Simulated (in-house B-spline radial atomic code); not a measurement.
# Au⁵⁺: ionisation energy by several methods

How far do functionals differ on the ionisation energy of Au⁵⁺? Each run solves Au⁵⁺ and then the next ion ([Xe] 4f14 5d5).

The numbers are computed with in-house B-spline radial atomic code version 1 (non-relativistic, several functionals, spin-polarised, exact exchange averaged over the configuration; spherical all-electron atom at the radial basis limit), except any that are marked as measured or tabulated.

### 1 The atom as given

| Property | Result |
| --- | --- |
| element | gold (Z = 79) |
| charge | +5 |
| electrons | 74 |
| configuration | [Xe] 4f14 5d6 |
| nucleus | point |

The outer shells:

[Xe] 4f14 5d6
```
[Xe] core
4f [↑↓][↑↓][↑↓][↑↓][↑↓][↑↓][↑↓]
5d [↑↓][↑ ][↑ ][↑ ][↑ ]
```

Where spins are not typed, each open shell is filled with up spins first.

### 2 BHandHLYP, a global hybrid

The run's settings:

```ini
Z = 79
electrons = 74.0
configuration = [Xe] 4f14 5d6
hamiltonian = nr
method = bhandhlyp
spin_polarised = True
exact_exchange = averaged over the configuration
```

Command:

```console
python run_scf.py task.json out
```

One command runs all members of the session, one after another, from task.json.

Results of the run (chosen fields of its result record, rounded):

```text
status: converged
scf [iteration, energy, orbital gradient]:
  - [1, -17855.5871961, 1.04]
  - [2, -17859.8303106, 0.42]
  - [3, -17863.4425498, 0.0542]
  - [4, -17863.4859501, 0.0174]
  - [5, -17863.4916885, 0.00498]
  - [6, -17863.4921224, 0.000532]
  - [7, -17863.492126, 0.000162]
  - [8, -17863.4921266, 2.26e-05]
  - [9, -17863.4921266, 1.64e-06]
  - [10, -17863.4921266, 1.56e-07]
energy [hartree]: {"total": -17863.4921266, "kinetic": 17859.8993542, "nuclear": -42359.8525209, "coulomb": 6976.63650197, "exact_exchange": -167.909365978, "xc": -172.266095938}
orbitals [hartree, bohr; first row names the columns]:
  - ["name", "occ", "eps", "<r>", "<r^2>", "<1/r>", "r_max", "density_at_nucleus", "spin_orbit_zeta"]
  - ["1s up", 1.0, -2698.8737, 0.019164, 0.00049073, 78.449, 0.012719, 154790.0, "-"]
  - ["1s down", 1.0, -2698.8736, 0.019164, 0.00049073, 78.449, 0.012719, 154790.0, "-"]
  - ["2s up", 1.0, -455.33778, 0.080698, 0.0076318, 18.474, 0.069107, 17139.0, "-"]
  - ["2s down", 1.0, -455.31453, 0.080697, 0.0076317, 18.474, 0.069106, 17140.0, "-"]
  - ["2p up", 3.0, -437.55981, 0.06823, 0.0056362, 18.496, 0.053629, "-", 35.662]
  - ["2p down", 3.0, -437.53852, 0.068229, 0.005636, 18.496, 0.053628, "-", 35.664]
  - ["3s up", 1.0, -109.71104, 0.20353, 0.047192, 7.1653, 0.18876, 3842.1, "-"]
  - ["3s down", 1.0, -109.70141, 0.20351, 0.047183, 7.166, 0.18876, 3842.8, "-"]
  - ["3p up", 3.0, -101.31858, 0.19401, 0.043503, 7.1137, 0.17763, "-", 7.758]
  - ["3p down", 3.0, -101.309, 0.194, 0.043495, 7.1142, 0.17763, "-", 7.7589]
  - ["3d up", 5.0, -85.76601, 0.16955, 0.033561, 7.0381, 0.13964, "-", 1.2455]
  - ["3d down", 5.0, -85.74767, 0.16957, 0.033566, 7.0375, 0.13966, "-", 1.2452]
  - ["4s up", 1.0, -25.865374, 0.44771, 0.2257, 3.1326, 0.42082, 951.04, "-"]
  - ["4s down", 1.0, -25.844883, 0.4477, 0.22563, 3.1318, 0.4209, 950.15, "-"]
  - ["4p up", 3.0, -22.217824, 0.45202, 0.23176, 3.0433, 0.42027, "-", 1.8249]
  - ["4p down", 3.0, -22.194432, 0.45198, 0.23166, 3.0424, 0.42037, "-", 1.8229]
  - ["4d up", 5.0, -15.531206, 0.4602, 0.24423, 2.8591, 0.41319, "-", 0.25677]
  - ["4d down", 5.0, -15.496207, 0.46038, 0.24434, 2.8571, 0.41348, "-", 0.25625]
  - ["5s up", 1.0, -6.0761216, 1.0156, 1.1517, 1.2988, 0.93406, 182.63, "-"]
  - ["5s down", 1.0, -5.8858594, 1.0106, 1.1414, 1.3082, 0.9294, 186.25, "-"]
  - ["5p up", 3.0, -4.8560605, 1.0892, 1.3311, 1.2006, 0.98653, "-", 0.31203]
  - ["5p down", 3.0, -4.6256782, 1.086, 1.325, 1.2072, 0.98153, "-", 0.31719]
  - ["4f up", 7.0, -6.5322696, 0.48503, 0.2828, 2.5117, 0.37085, "-", 0.042095]
  - ["4f down", 7.0, -6.5052075, 0.48296, 0.27971, 2.5179, 0.37077, "-", 0.042296]
  - ["5d up", 5.0, -2.8525093, 1.3182, 1.9751, 0.97573, 1.1434, "-", 0.030994]
  - ["5d down", 1.0, -2.7157389, 1.334, 2.0306, 0.96737, 1.1446, "-", 0.030591]
sum_r [bohr^k]: {"-1": 536.2007, "1": 35.33855, "2": 31.13103}
density_at_nucleus [bohr^-3]: 353810.9
spin_density_at_nucleus [bohr^-3]: -4.05716
mass_velocity [hartree]: -3307.414
darwin [hartree]: 2338.024
radius_at_0.001 [bohr]: 2.919
radius_enclosing_fraction [bohr]: {"0.5": 0.3577, "0.9": 1.119, "0.99": 1.951}
slater [hartree]:
  F0(5p up,5p up): 0.82531
  F2(5p up,5p up): 0.44968
  F0(5p up,5p down): 0.82657
  F2(5p up,5p down): 0.44978
  F0(5p up,5d up): 0.74281
  F2(5p up,5d up): 0.38927
  G1(5p up,5d up): 0.4854
  G3(5p up,5d up): 0.30427
  F0(5p up,5d down): 0.73791
  F2(5p up,5d down): 0.38476
  F0(5p down,5p down): 0.82783
  F2(5p down,5p down): 0.44991
  F0(5p down,5d up): 0.7436
  F2(5p down,5d up): 0.38873
  F0(5p down,5d down): 0.73869
  F2(5p down,5d down): 0.38422
  G1(5p down,5d down): 0.47805
  G3(5p down,5d down): 0.29891
  F0(5d up,5d up): 0.68321
  F2(5d up,5d up): 0.36494
  F4(5d up,5d up): 0.24604
  F0(5d up,5d down): 0.67929
  F2(5d up,5d down): 0.36175
  F4(5d up,5d down): 0.24349
  F0(5d down,5d down): 0.67543
  F2(5d down,5d down): 0.35865
  F4(5d down,5d down): 0.24103
ionisation_energy [hartree]: 2.84288096
```

It took 0.96 s on 1 thread, shared host.

The run also solves the next ion with the same method; the record keeps the difference, ionisation_energy. radius_at_0.001 is where the density falls to 0.001 electrons per bohr³.

Radial density 4πr²n(r) and radial functions P(r) = rR(r):

| r (bohr) | 4πr²n | 5p down | 5d down |
| --- | --- | --- | --- |
| 0.00166 | 9.426 | 0.0027 | 0.0000 |
| 0.00252 | 18.96 | 0.0061 | 0.0001 |
| 0.00383 | 35.64 | 0.0133 | 0.0002 |
| 0.00582 | 60.23 | 0.0283 | 0.0007 |
| 0.00884 | 87.06 | 0.0578 | 0.0024 |
| 0.0134 | 101.5 | 0.1101 | 0.0075 |
| 0.0204 | 95.89 | 0.1898 | 0.0220 |
| 0.0310 | 98.43 | 0.2723 | 0.0588 |
| 0.0470 | 132.5 | 0.2749 | 0.1363 |
| 0.0714 | 135.4 | 0.0737 | 0.2551 |
| 0.109 | 117.9 | -0.2975 | 0.3285 |
| 0.165 | 130.7 | -0.3661 | 0.1601 |
| 0.250 | 79.64 | 0.2190 | -0.2774 |
| 0.380 | 89.14 | 0.6006 | -0.4757 |
| 0.578 | 48.00 | -0.2033 | 0.0612 |
| 0.877 | 20.95 | -1.0925 | 0.8138 |
| 1.33 | 11.50 | -0.8687 | 0.9347 |
| 2.02 | 1.853 | -0.2582 | 0.4910 |
| 3.07 | 0.06456 | -0.0243 | 0.1105 |
| 4.67 | 0.0001952 | -0.0004 | 0.0068 |

On the record's full grid the radial density has clear maxima near r = 0.013, 0.058, 0.17, 0.38 bohr.

### 3 LC-ωPBE, a range-separated hybrid

Settings: those of step 2 with these lines changed.

```diff
@@ -4,3 +4,3 @@
 hamiltonian = nr
-method = bhandhlyp
+method = lc_wpbe
 spin_polarised = True
```

Results of the run:

```text
status: converged
iterations: 10
energy [hartree]: {"total": -17862.3680482, "kinetic": 17857.9745012, "nuclear": -42356.4045851, "coulomb": 6975.0183236, "exact_exchange": -16.21777502, "xc": -322.738512942}
orbitals [hartree, bohr; first row names the columns]:
  - ["name", "occ", "eps", "<r>"]
  - ["1s up", 1.0, -2688.2176, 0.019163]
  - ["1s down", 1.0, -2688.2178, 0.019163]
  - ["2s up", 1.0, -450.96568, 0.08072]
  - ["2s down", 1.0, -450.94971, 0.08072]
  - ["2p up", 3.0, -433.62731, 0.068215]
  - ["2p down", 3.0, -433.61544, 0.068214]
  - ["3s up", 1.0, -107.70366, 0.20372]
  - ["3s down", 1.0, -107.69787, 0.20371]
  - ["3p up", 3.0, -99.539482, 0.19408]
  - ["3p down", 3.0, -99.533499, 0.19408]
  - ["3d up", 5.0, -84.327969, 0.16951]
  - ["3d down", 5.0, -84.317413, 0.16951]
  - ["4s up", 1.0, -24.947179, 0.44851]
  - ["4s down", 1.0, -24.936639, 0.44851]
  - ["4p up", 3.0, -21.424596, 0.45265]
  - ["4p down", 3.0, -21.413115, 0.45261]
  - ["4d up", 5.0, -14.953916, 0.46075]
  - ["4d down", 5.0, -14.939586, 0.46062]
  - ["5s up", 1.0, -5.8946285, 1.0136]
  - ["5s down", 1.0, -5.7796195, 1.0092]
  - ["5p up", 3.0, -4.7515887, 1.089]
  - ["5p down", 3.0, -4.6087432, 1.0833]
  - ["4f up", 7.0, -6.2816078, 0.48621]
  - ["4f down", 7.0, -6.2615476, 0.48451]
  - ["5d up", 5.0, -2.8736843, 1.3174]
  - ["5d down", 1.0, -2.7481596, 1.326]
sum_r [bohr^k]: {"-1": 536.157, "1": 35.34372, "2": 31.12349}
ionisation_energy [hartree]: 2.84231553
```

It took 3.2 s on 1 thread, shared host.

### 4 CAM-B3LYP, a range-separated hybrid

Settings: those of step 3 with these lines changed.

```diff
@@ -4,3 +4,3 @@
 hamiltonian = nr
-method = lc_wpbe
+method = camb3lyp
 spin_polarised = True
```

Results of the run:

```text
status: converged
iterations: 10
energy [hartree]: {"total": -17864.016032, "kinetic": 17860.1060963, "nuclear": -42359.1390393, "coulomb": 6975.69571226, "exact_exchange": -69.9742922612, "xc": -270.704508982}
orbitals [hartree, bohr; first row names the columns]:
  - ["name", "occ", "eps", "<r>"]
  - ["1s up", 1.0, -2692.3702, 0.019164]
  - ["1s down", 1.0, -2692.3701, 0.019164]
  - ["2s up", 1.0, -452.61374, 0.080712]
  - ["2s down", 1.0, -452.59522, 0.080711]
  - ["2p up", 3.0, -435.14347, 0.068216]
  - ["2p down", 3.0, -435.12797, 0.068215]
  - ["3s up", 1.0, -108.42218, 0.20366]
  - ["3s down", 1.0, -108.41456, 0.20365]
  - ["3p up", 3.0, -100.18033, 0.19406]
  - ["3p down", 3.0, -100.17266, 0.19405]
  - ["3d up", 5.0, -84.840679, 0.16952]
  - ["3d down", 5.0, -84.827176, 0.16952]
  - ["4s up", 1.0, -25.234316, 0.44832]
  - ["4s down", 1.0, -25.2187, 0.44829]
  - ["4p up", 3.0, -21.669184, 0.4525]
  - ["4p down", 3.0, -21.651909, 0.45244]
  - ["4d up", 5.0, -15.121544, 0.46061]
  - ["4d down", 5.0, -15.098169, 0.46056]
  - ["5s up", 1.0, -5.9087048, 1.0128]
  - ["5s down", 1.0, -5.771304, 1.009]
  - ["5p up", 3.0, -4.7365572, 1.0876]
  - ["5p down", 3.0, -4.574526, 1.0844]
  - ["4f up", 7.0, -6.3308901, 0.48575]
  - ["4f down", 7.0, -6.307271, 0.48401]
  - ["5d up", 5.0, -2.8224299, 1.3207]
  - ["5d down", 1.0, -2.7017559, 1.3332]
sum_r [bohr^k]: {"-1": 536.1916, "1": 35.35582, "2": 31.18293}
ionisation_energy [hartree]: 2.85144376
```

Run time: 3.3 s. Hardware: 1 thread, shared host.

### 5 HSE06, a range-separated hybrid

Settings: those of step 4 with these lines changed.

```diff
@@ -4,3 +4,3 @@
 hamiltonian = nr
-method = camb3lyp
+method = hse06
 spin_polarised = True
```

Results of the run:

```text
status: converged
iterations: 10
energy [hartree]: {"total": -17862.6667597, "kinetic": 17858.4818949, "nuclear": -42357.7548353, "coulomb": 6976.01880869, "exact_exchange": -82.8112484839, "xc": -256.601379575}
orbitals [hartree, bohr; first row names the columns]:
  - ["name", "occ", "eps", "<r>"]
  - ["1s up", 1.0, -2693.3455, 0.019164]
  - ["1s down", 1.0, -2693.3456, 0.019164]
  - ["2s up", 1.0, -453.01124, 0.080709]
  - ["2s down", 1.0, -452.99169, 0.080708]
  - ["2p up", 3.0, -435.43788, 0.068225]
  - ["2p down", 3.0, -435.42144, 0.068224]
  - ["3s up", 1.0, -108.58248, 0.20361]
  - ["3s down", 1.0, -108.57484, 0.2036]
  - ["3p up", 3.0, -100.30047, 0.19405]
  - ["3p down", 3.0, -100.29276, 0.19403]
  - ["3d up", 5.0, -84.918039, 0.16953]
  - ["3d down", 5.0, -84.90359, 0.16954]
  - ["4s up", 1.0, -25.288183, 0.44804]
  - ["4s down", 1.0, -25.273035, 0.44804]
  - ["4p up", 3.0, -21.701099, 0.45228]
  - ["4p down", 3.0, -21.684084, 0.45225]
  - ["4d up", 5.0, -15.120547, 0.46042]
  - ["4d down", 5.0, -15.096307, 0.46043]
  - ["5s up", 1.0, -5.8597576, 1.0141]
  - ["5s down", 1.0, -5.7049669, 1.0092]
  - ["5p up", 3.0, -4.6802436, 1.0881]
  - ["5p down", 3.0, -4.501292, 1.0844]
  - ["4f up", 7.0, -6.2862908, 0.48553]
  - ["4f down", 7.0, -6.2631266, 0.4837]
  - ["5d up", 5.0, -2.7584688, 1.3187]
  - ["5d down", 1.0, -2.6223903, 1.3288]
sum_r [bohr^k]: {"-1": 536.1741, "1": 35.33788, "2": 31.11645}
ionisation_energy [hartree]: 2.84021024
```

Wall time 2.6 s (1 thread, shared host).

### 6 PBE0, a global hybrid

Settings: those of step 5 with these lines changed.

```diff
@@ -4,3 +4,3 @@
 hamiltonian = nr
-method = hse06
+method = pbe0
 spin_polarised = True
```

Results of the run:

```text
status: converged
iterations: 10
energy [hartree]: {"total": -17863.0509807, "kinetic": 17858.8613558, "nuclear": -42358.5258463, "coulomb": 6976.40264609, "exact_exchange": -83.943572143, "xc": -255.845564176}
orbitals [hartree, bohr; first row names the columns]:
  - ["name", "occ", "eps", "<r>"]
  - ["1s up", 1.0, -2693.3634, 0.019164]
  - ["1s down", 1.0, -2693.3634, 0.019164]
  - ["2s up", 1.0, -453.03428, 0.080711]
  - ["2s down", 1.0, -453.0149, 0.08071]
  - ["2p up", 3.0, -435.48752, 0.068223]
  - ["2p down", 3.0, -435.47103, 0.068222]
  - ["3s up", 1.0, -108.59867, 0.20363]
  - ["3s down", 1.0, -108.5908, 0.20361]
  - ["3p up", 3.0, -100.32359, 0.19405]
  - ["3p down", 3.0, -100.3157, 0.19404]
  - ["3d up", 5.0, -84.942188, 0.16953]
  - ["3d down", 5.0, -84.927817, 0.16954]
  - ["4s up", 1.0, -25.29845, 0.44812]
  - ["4s down", 1.0, -25.282614, 0.4481]
  - ["4p up", 3.0, -21.714673, 0.45233]
  - ["4p down", 3.0, -21.69695, 0.45228]
  - ["4d up", 5.0, -15.137053, 0.46046]
  - ["4d down", 5.0, -15.11211, 0.46045]
  - ["5s up", 1.0, -5.8770111, 1.0138]
  - ["5s down", 1.0, -5.724713, 1.0089]
  - ["5p up", 3.0, -4.6974449, 1.0879]
  - ["5p down", 3.0, -4.5207865, 1.0839]
  - ["4f up", 7.0, -6.3049173, 0.48556]
  - ["4f down", 7.0, -6.2811353, 0.48373]
  - ["5d up", 5.0, -2.7747707, 1.3182]
  - ["5d down", 1.0, -2.6401149, 1.3274]
sum_r [bohr^k]: {"-1": 536.1839, "1": 35.33167, "2": 31.09858}
ionisation_energy [hartree]: 2.84278311
```

It took 1.1 s on 1 thread, shared host.

### 7 B97-1, a global hybrid

Settings: those of step 6 with these lines changed.

```diff
@@ -4,3 +4,3 @@
 hamiltonian = nr
-method = pbe0
+method = b97_1
 spin_polarised = True
```

Results of the run:

```text
status: converged
iterations: 10
energy [hartree]: {"total": -17863.1619616, "kinetic": 17858.578017, "nuclear": -42358.442332, "coulomb": 6976.608347, "exact_exchange": -70.509070736, "xc": -269.396922827}
orbitals [hartree, bohr; first row names the columns]:
  - ["name", "occ", "eps", "<r>"]
  - ["1s up", 1.0, -2692.3733, 0.019165]
  - ["1s down", 1.0, -2692.3732, 0.019165]
  - ["2s up", 1.0, -452.67731, 0.080715]
  - ["2s down", 1.0, -452.65877, 0.080715]
  - ["2p up", 3.0, -435.15973, 0.068225]
  - ["2p down", 3.0, -435.14403, 0.068224]
  - ["3s up", 1.0, -108.42618, 0.20369]
  - ["3s down", 1.0, -108.41731, 0.20368]
  - ["3p up", 3.0, -100.16795, 0.1941]
  - ["3p down", 3.0, -100.15918, 0.19408]
  - ["3d up", 5.0, -84.822259, 0.16954]
  - ["3d down", 5.0, -84.807904, 0.16955]
  - ["4s up", 1.0, -25.177801, 0.44838]
  - ["4s down", 1.0, -25.163325, 0.44834]
  - ["4p up", 3.0, -21.608768, 0.45257]
  - ["4p down", 3.0, -21.592507, 0.4525]
  - ["4d up", 5.0, -15.060071, 0.4606]
  - ["4d down", 5.0, -15.037118, 0.46053]
  - ["5s up", 1.0, -5.8392045, 1.013]
  - ["5s down", 1.0, -5.6956574, 1.0092]
  - ["5p up", 3.0, -4.6656679, 1.0869]
  - ["5p down", 3.0, -4.5022772, 1.0849]
  - ["4f up", 7.0, -6.2652897, 0.48558]
  - ["4f down", 7.0, -6.2419934, 0.4838]
  - ["5d up", 5.0, -2.7545372, 1.316]
  - ["5d down", 1.0, -2.6334031, 1.3335]
sum_r [bohr^k]: {"-1": 536.1828, "1": 35.33046, "2": 31.09428}
ionisation_energy [hartree]: 2.85145196
```

Wall time 0.86 s (1 thread, shared host).

### 8 Results

| method | rung | total energy (hartree) | ΔSCF (eV) | −ε highest (eV) | ΔSCF less tabulated (eV) |
| --- | --- | --- | --- | --- | --- |
| BHandHLYP | global hybrid | -17863.4921 | 77.359 | 73.899 (5d down) | +3.359 |
| PBE0 | global hybrid | -17863.0510 | 77.356 | 71.841 (5d down) | +3.356 |
| B97-1 | global hybrid | -17863.1620 | 77.592 | 71.659 (5d down) | +3.592 |
| LC-ωPBE | range-separated hybrid | -17862.3680 | 77.343 | 74.781 (5d down) | +3.343 |
| CAM-B3LYP | range-separated hybrid | -17864.0160 | 77.592 | 73.519 (5d down) | +3.592 |
| HSE06 | range-separated hybrid | -17862.6668 | 77.286 | 71.359 (5d down) | +3.286 |

The tabulated ionisation energy is 74 ± 2 eV (tabulated theoretical; NIST Atomic Spectra Database). HSE06 comes nearest (+3.286 eV) and B97-1 is farthest (+3.592 eV, 4.9 %). All methods miss on the same side by much the same amount, which points to something that they share. These runs lack relativity altogether, which can outweigh the gaps between the methods, so the nearest may be so by luck. These runs leave out relativity, which matters at this nuclear charge. Open shells are averaged (over orientations, and over spins where the run is restricted), while tables refer to the lowest levels.

What each method cost (CPU seconds, one thread, shared host; runs marked * also made radial tables):

| method | CPU time | miss (eV) |
| --- | --- | --- |
| B97-1 | 0.86 s | +3.592 |
| BHandHLYP* | 0.96 s | +3.359 |
| PBE0 | 1.1 s | +3.356 |
| HSE06 | 2.6 s | +3.286 |
| LC-ωPBE* | 3.1 s | +3.343 |
| CAM-B3LYP | 3.2 s | +3.592 |
